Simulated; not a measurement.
The system is GdCl.

```
Gd Cl
1.0
     3.66834    0.00000    0.00000
    -1.83417    3.17687    0.00000
     0.00000    0.00000    9.53621
Gd Cl
2 2
Cartesian
  1.8342 1.0590 7.9319
  0.0000 2.1179 3.1638
  1.8342 1.0590 5.1804
  0.0000 2.1179 0.4123
```

The cell comes from a database or a generator and needn't be the stable form of this composition.

```yaml
Program: an electronic-structure code
Task: single point
Functional: PBE
Potentials_or_basis: built-in PAW
Cutoff: "420 eV (not typed: the program's choice for these potentials)"
k_mesh: 8 × 8 × 3
Occupations: fermi-dirac, width 0.05 eV
Spin: collinear spin, ferromagnetic start
Starting_moments: "[7.0, 7.0, 0.0, 0.0] μB"
```

On this cell: pressure 0.1 GPa; largest force 0.010 eV/Å; net moment 14.03 μB per cell; site moments Gd +6.82; Cl -0.01 μB; band gap on the k mesh none (metal or under the smearing width).

The same run follows on a disturbed copy (atoms moved at random, drawn with an rms of 0.05 Å):

```xyz
4
Lattice="3.6683 0.0000 0.0000 -1.8342 3.1769 0.0000 0.0000 0.0000 9.5362" Properties=species:S:1:pos:R:3 pbc="T T T"
Gd    1.8190    1.0298    7.9186
Gd   -0.0495    2.0993    3.1360
Cl    1.8824    1.0597    5.2354
Cl    0.0130    2.1274    0.4556
```

What changes?

The energy (extrapolated to zero smearing) moves by +6.8 meV/atom; pressure 0.2 GPa; largest force 0.411 eV/Å; net moment -0.01 μB per cell; site moments Gd +6.84, -6.84; Cl +0.00, -0.00 μB; band gap on the k mesh none (metal or under the smearing width).

Forces in eV/Å, atoms in the order of the input:
```
Gd   0.037  0.043  0.308
Gd   0.097  0.029  0.398
Cl  -0.096 -0.030 -0.367
Cl  -0.039 -0.042 -0.339
```

Stress tensor (GPa, compression positive):
```
 0.03  0.01 -0.29
 0.01  0.03 -0.16
-0.29 -0.16  0.53
```

Caveats: spin-orbit coupling is left out, which moves the levels of the heavy elements; without U or exact exchange the f levels are misplaced, which can close gaps and shift moments and volumes; the starting moments weren't kept (some runs).

Of two timed runs behind this (PBE single point; inputs of 4 atoms), the shorter took 40 s of wall time and the longer 4.7 min, on 2 threads of Intel Xeon at 2.5 GHz (Skylake/Cascade Lake). Launch command: `dft run input.yaml --threads 2 --pin off --max-ram 5120MiB --backend cpu --events-out ev --progress --plain --runs-dir out`. The hosts were shared with other jobs. The program was a development build.
